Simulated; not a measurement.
# TiOs: what changed settings do, part 2 of 2

The task: vary one input for TiOs at random, run each variation, and where one fails, undo its changes one group at a time.

DFT PBE, scalar-relativistic, plane waves, PAW for the reference; the trials change it, as their inputs show. Earlier steps stand in the parts before.

These settings were drawn at random to show what each does; none of the numbers is a converged property of the crystal.

The input of step 2, to which the differences refer:

```yaml
crystal:
  lattice:
    - [3.08, 0.0, 0.0]
    - [0.0, 3.08, 0.0]
    - [0.0, 0.0, 3.08]
  atoms:
    - { symbol: Ti, position: [0.5, 0.5, 0.5] }
    - { symbol: Os, position: [0.0, 0.0, 0.0] }
basis:
  ecutwfc: 420
kpoints:
  mp_grid: { grid: [6, 6, 6] }
hamiltonian:
  xc: pbe
scf:
  occupations: { method: gaussian, width: 0.1 }
output:
  forces: true
  stress: true
  eigenvalues: true
```

### 6 Trial 3

input.yaml: that of step 2 with these lines changed.

```diff
@@ -9,7 +9,7 @@
 basis:
-  ecutwfc: 420
+  ecutwfc: 550
 kpoints:
-  mp_grid: { grid: [6, 6, 6] }
+  mp_grid: { grid: [4, 4, 4] }
 hamiltonian:
-  xc: pbe
+  xc: pw92
 scf:
```

Launch:

```bash
dft run input.yaml --threads 1 --pin off --max-ram 1331MiB --backend cpu --events-out ev --progress --plain --runs-dir out
```

The log of the run, shortened:

```text
[...]
SCF converged after 6 iterations
Free energy (F): -13570.089999 eV
[...]
E sigma→0 (E₀):  -13570.086014 eV
Entropy (-TS):   -0.007969 eV (-3.985 meV/atom)
Fermi energy:    20.667769 eV
[...]
--- Forces (eV/Å), atoms counted from 1 ---
  atom   1  Ti     0.00000000     0.00000000     0.00000000
  atom   2  Os     0.00000000     0.00000000    -0.00000000
[...]
--- Stress (GPa, compression-positive) ---
      -10.909800       0.000000       0.000000
        0.000000     -10.909800       0.000000
        0.000000       0.000000     -10.909800
  P = ⅓ Tr σ = -10.9098 GPa (-109.098 kbar)
--- Band table (eV; the first three rows and the last of 10) ---
  k-point 0: bands = ["-66.0357", "-36.2095", "-25.3570", "-25.3570", "-25.3570", "-12.6722", "-12.6722", "-12.6722", "11.5079", "14.6893", "14.6893", "18.6633", "18.6633", "18.6633", "21.8895", "21.8895", "23.7725", "23.7725"]
[...]
```

Run time: 2 s. Hardware: 1 thread of an x86-64 CPU, shared host; peak memory 0.3 GiB.

The run converges in 6 SCF iterations on 10 irreducible k-points: pressure -10.91 GPa, no gap on the mesh.

### 7 Trial 4

input.yaml: that of step 2 with these lines changed.

```diff
@@ -8,4 +8,6 @@
     - { symbol: Os, position: [0.0, 0.0, 0.0] }
+total_charge: 0.5
 basis:
-  ecutwfc: 420
+  ecutwfc: 350
+  ecutrho_ratio: 6
 kpoints:
@@ -14,4 +16,7 @@
   xc: pbe
+  dispersion: d3bj
+  pseudopotentials: { kind: paw, accuracy: perfect }
 scf:
   occupations: { method: gaussian, width: 0.1 }
+  max_iter: 54
 output:
```

Launch:

```bash
dft run input.yaml --threads 1 --pin off --max-ram 1331MiB --backend cpu --events-out ev --progress --plain --runs-dir out
```

The log of the run:

```text
Error: YAML parse error: error: line 18 column 44: unknown variant `perfect`, expected one of standard, stringent, lanthanide_3plus
  --> <input>:18:44
   |
16 |   xc: pbe
17 |   dispersion: d3bj
18 |   pseudopotentials: { kind: paw, accuracy: perfect }
   |                                            ^ unknown variant `perfect`, expected one of standard, stringent, lanthanide_3plus
19 | scf:
20 |   occupations: { method: gaussian, width: 0.1 }
   |
```

Wall time 0.06 s (1 thread, shared host); peak memory 0.04 GiB.

The program refuses the input.

### 8 Trial 4, with the potentials set back

input.yaml: that of step 7 with these lines changed.

```diff
@@ -17,3 +17,2 @@
   dispersion: d3bj
-  pseudopotentials: { kind: paw, accuracy: perfect }
 scf:
```

Launch:

```bash
dft run input.yaml --threads 1 --pin off --max-ram 1331MiB --backend cpu --events-out ev --progress --plain --runs-dir out
```

The log of the run, shortened:

```text
Warning: basis.ecutwfc = 350 eV is below the records' recommended 420 eV, and the density's cutoff is lower with it unless basis.ecutrho_ratio is high enough to keep the records' density cutoff: compare with a run at a higher cutoff
Warning: RAYON_NUM_THREADS=1 ignored (pool sized by the plan → 1); use --threads N
[...]
Pseudopotentials: kind: paw
Pseudopotential: Ti, paw, valence charge 12, recommended cutoff 420 eV (normal), Ti.paw
Pseudopotential: Os, paw, valence charge 16, recommended cutoff 420 eV (normal), Os.paw
Functional definition: PBE
[...]
Crystal: 2 atoms, lattice volume = 29.218 Å³
Basis set: ecut = 350 eV, 461 PW (Γ), exchange–correlation on 48×48×48 points (8 copies of the dense FFT grid, shifted against one another)
Bands: 18, of which v1, the nominal top of the filled ones, is band 14 counted from 1 (13 counted from 0)
Symmetry: 48 space group operations
Space group: Pm-3m (ITA 221), of the structure as read, at distance tolerance 3.1e-5 Å
k-points: 20 of 216
[...]
SCF iter   1: F=—  HF=-13897.255661 eV  |F-HF|=—  |Δ(HF+E_count)|=         —  Δρ=5.46e-2  dr2=1.00e0  ethr=1.77e-3  ⟨swp⟩=4.2  Hψ=1405  notcnv=0
[...]
SCF iter   6: F=-13896.941409 eV  HF=-13896.941409 eV  |F-HF|=6.16e-9  |Δ(HF+E_count)|=   2.20e-7  Δρ=5.13e-6  dr2=8.49e-9  ethr=3.17e-10  ⟨swp⟩=4.5  Hψ=1317  notcnv=0
[...]
SCF converged after 6 iterations
Free energy (F): -13896.941409 eV
[...]
E sigma→0 (E₀):  -13896.938235 eV
Entropy (-TS):   -0.006350 eV (-3.175 meV/atom)
Fermi energy:    19.760568 eV
[...]
--- Forces (eV/Å), atoms counted from 1 ---
  atom   1  Ti     0.00000000     0.00000000     0.00000000
  atom   2  Os    -0.00000000     0.00000000     0.00000000
[...]
--- Stress (GPa, compression-positive) ---
       10.671409       0.000000       0.000000
        0.000000      10.671409       0.000000
        0.000000       0.000000      10.671409
  P = ⅓ Tr σ = 10.6714 GPa (106.714 kbar)
--- Band table (eV; the first three rows and the last of 20) ---
  k-point 0: bands = ["-65.6278", "-36.7435", "-25.0000", "-25.0000", "-25.0000", "-12.8790", "-12.8790", "-12.8790", "12.0141", "15.1845", "15.1845", "19.0498", "19.0498", "19.0498", "22.2051", "22.2051", "23.9619", "23.9619"]
[...]
```

It took 5 s on 1 thread of an x86-64 CPU, shared host; peak memory 0.31 GiB.

The run converges in 6 SCF iterations on 20 irreducible k-points: pressure 10.67 GPa (with the neutralising background of the charged cell), no gap on the mesh. It warns that the cutoff lies under the recommended one.

### 9 Trial 5

input.yaml: that of step 2 with these lines changed.

```diff
@@ -15,3 +15,4 @@
 scf:
-  occupations: { method: gaussian, width: 0.1 }
+  occupations: { method: none }
+  max_iter: 70
 output:
```

Launch:

```bash
dft run input.yaml --threads 1 --pin off --max-ram 1331MiB --backend cpu --events-out ev --progress --plain --runs-dir out
```

The log of the run:

```text
Error: YAML parse error: error: line 16 column 26: unknown occupation method `none` (expected fermi_dirac | gaussian | methfessel_paxton | cold | fixed | tetrahedron | tetrahedron_uncorrected | explicit)
  --> <input>:16:26
   |
14 |   xc: pbe
15 | scf:
16 |   occupations: { method: none }
   |                          ^ unknown occupation method `none` (expected fermi_dirac | gaussian | methfessel_paxton | cold | fixed | tetrahedron | tetrahedron_uncorrected | explicit)
17 |   max_iter: 70
18 | output:
   |
```

Run time: 0.08 s. Hardware: 1 thread, shared host; peak memory 0.04 GiB.

The program refuses the input.

With the occupations set back no drawn change is left, and the reference run shows that this converges.

### 10 Trial 6

input.yaml: that of step 2 with these lines changed.

```diff
@@ -10,2 +10,3 @@
   ecutwfc: 420
+  ecutrho_ratio: 5
 kpoints:
@@ -13,5 +14,6 @@
 hamiltonian:
-  xc: pbe
+  xc: pbesol
 scf:
-  occupations: { method: gaussian, width: 0.1 }
+  occupations: { method: fermi_dirac, width: "300 K" }
+  n_extra_bands: 2
 output:
```

Launch:

```bash
dft run input.yaml --threads 1 --pin off --max-ram 1331MiB --backend cpu --events-out ev --progress --plain --runs-dir out
```

The log of the run, shortened:

```text
Warning: RAYON_NUM_THREADS=1 ignored (pool sized by the plan → 1); use --threads N
scf.n_extra_bands = 2 over 14 filled bands (N_el = 28.0): the run solves 16 bands
[...]
Pseudopotentials: kind: paw
Pseudopotential: Ti, paw, valence charge 12, recommended cutoff 420 eV (normal), Ti.paw
Pseudopotential: Os, paw, valence charge 16, recommended cutoff 420 eV (normal), Os.paw
Functional definition: PBEsol
[...]
Crystal: 2 atoms, lattice volume = 29.218 Å³
Basis set: ecut = 420 eV, 587 PW (Γ), exchange–correlation on 48×48×48 points (8 copies of the dense FFT grid, shifted against one another)
Bands: 16, of which v1, the nominal top of the filled ones, is band 14 counted from 1 (13 counted from 0)
Symmetry: 48 space group operations
Space group: Pm-3m (ITA 221), of the structure as read, at distance tolerance 3.1e-5 Å
k-points: 20 of 216
[...]
SCF iter   1: F=—  HF=-13726.344147 eV  |F-HF|=—  |Δ(HF+E_count)|=         —  Δρ=5.52e-3  dr2=5.61e-3  ethr=1.77e-3  ⟨swp⟩=3.8  Hψ=1288  notcnv=0
[...]
SCF iter   6: F=-13726.343142 eV  HF=-13726.343142 eV  |F-HF|=2.58e-10  |Δ(HF+E_count)|=   7.06e-9  Δρ=2.32e-6  dr2=7.72e-10  ethr=1.21e-10  ⟨swp⟩=1.9  Hψ=1008  notcnv=0
[...]
SCF converged after 6 iterations
Free energy (F): -13726.343142 eV
[...]
E sigma→0 (E₀):  -13726.342211 eV
Entropy (-TS):   -0.001862 eV (-0.931 meV/atom)
Fermi energy:    20.220675 eV
[...]
--- Forces (eV/Å), atoms counted from 1 ---
  atom   1  Ti     0.00000000     0.00000000     0.00000000
  atom   2  Os    -0.00000000    -0.00000000    -0.00000000
[...]
--- Stress (GPa, compression-positive) ---
       -4.584019      -0.000000       0.000000
       -0.000000      -4.584019       0.000000
        0.000000       0.000000      -4.584019
  P = ⅓ Tr σ = -4.5840 GPa (-45.840 kbar)
--- Band table (eV; the first three rows and the last of 20) ---
  k-point 0: bands = ["-65.7646", "-36.5036", "-25.1243", "-25.1243", "-25.1243", "-12.7559", "-12.7559", "-12.7559", "11.6474", "14.8865", "14.8865", "18.8537", "18.8537", "18.8537", "22.0503", "22.0503"]
[...]
```

Wall time 5.1 s (1 thread of an x86-64 CPU, shared host); peak memory 0.31 GiB.

The run converges in 6 SCF iterations on 20 irreducible k-points: pressure -4.58 GPa, no gap on the mesh.

### 11 Trial 7

input.yaml: that of step 2 with these lines changed.

```diff
@@ -15,3 +15,3 @@
 scf:
-  occupations: { method: gaussian, width: 0.1 }
+  occupations: { method: cold, width: "0.01 Ry" }
 output:
```

Launch:

```bash
dft run input.yaml --threads 1 --pin off --max-ram 1331MiB --backend cpu --events-out ev --progress --plain --runs-dir out
```

The log of the run, shortened:

```text
[...]
SCF converged after 5 iterations
Stability not checked: this state was not tested for a lower state beside it, because cold or Methfessel-Paxton smearing, or corrected tetrahedra, fill the levels in a way that the test cannot read (fill_not_monotonic; see scf.lower_state_search)
Free energy (F): -13885.597884 eV
[...]
E sigma→0 (E₀):  -13885.597915 eV
Entropy (-TS):   0.000092 eV (0.046 meV/atom)
Fermi energy:    20.414053 eV
[...]
--- Forces (eV/Å), atoms counted from 1 ---
  atom   1  Ti     0.00000000     0.00000000    -0.00000000
  atom   2  Os    -0.00000000    -0.00000000    -0.00000000
[...]
--- Stress (GPa, compression-positive) ---
        3.571676       0.000000       0.000000
       -0.000000       3.571676       0.000000
        0.000000       0.000000       3.571676
  P = ⅓ Tr σ = 3.5717 GPa (35.717 kbar)
--- Band table (eV; the first three rows and the last of 20) ---
  k-point 0: bands = ["-65.5966", "-36.5933", "-24.9817", "-24.9817", "-24.9817", "-12.7431", "-12.7431", "-12.7431", "11.8267", "15.0666", "15.0666", "19.0059", "19.0059", "19.0059", "22.2172", "22.2172", "24.0241", "24.0241"]
[...]
```

Wall time 5 s (1 thread of an x86-64 CPU, shared host); peak memory 0.3 GiB.

The run converges in 5 SCF iterations on 20 irreducible k-points: energy 0.37 meV per atom above the reference, pressure 3.57 GPa, no gap on the mesh.

### 12 The trials side by side

This closing draws on all 2 parts.

```
trial                                                                                          keys drawn  first outcome         set back  last run, energy against the reference (per atom)  its CPU time
    1                                                the structure, the wavefunction cutoff, the k-points      converged             none                                            1.75 eV         1.5 s
    2                                                                  the SCF limits, the density cutoff  not converged   the SCF limits                                           0.00 meV         1.9 s
    3                                               the wavefunction cutoff, the k-points, the functional      converged             none                                                n/a         1.6 s
    4  the charge, the dispersion correction, the wavefunction cutoff, the potentials, the density cutoff        refused   the potentials                                                n/a         2.3 s
    5                                                                                     the occupations        refused  the occupations                                                n/a   under 0.1 s
    6                                 the band count, the occupations, the density cutoff, the functional      converged             none                                                n/a         2.2 s
    7                                                                                     the occupations      converged             none                                           0.37 meV         2.1 s
```

Of the 7 drawn inputs in this table 4 converged at once. Energies (at zero smearing) are compared only where functional, U, dispersion, potentials, charge, fields and number of atoms are the reference's. The inputs are trials, many of them unsound on purpose. Their numbers show the effect of the settings and aren't properties of the material.
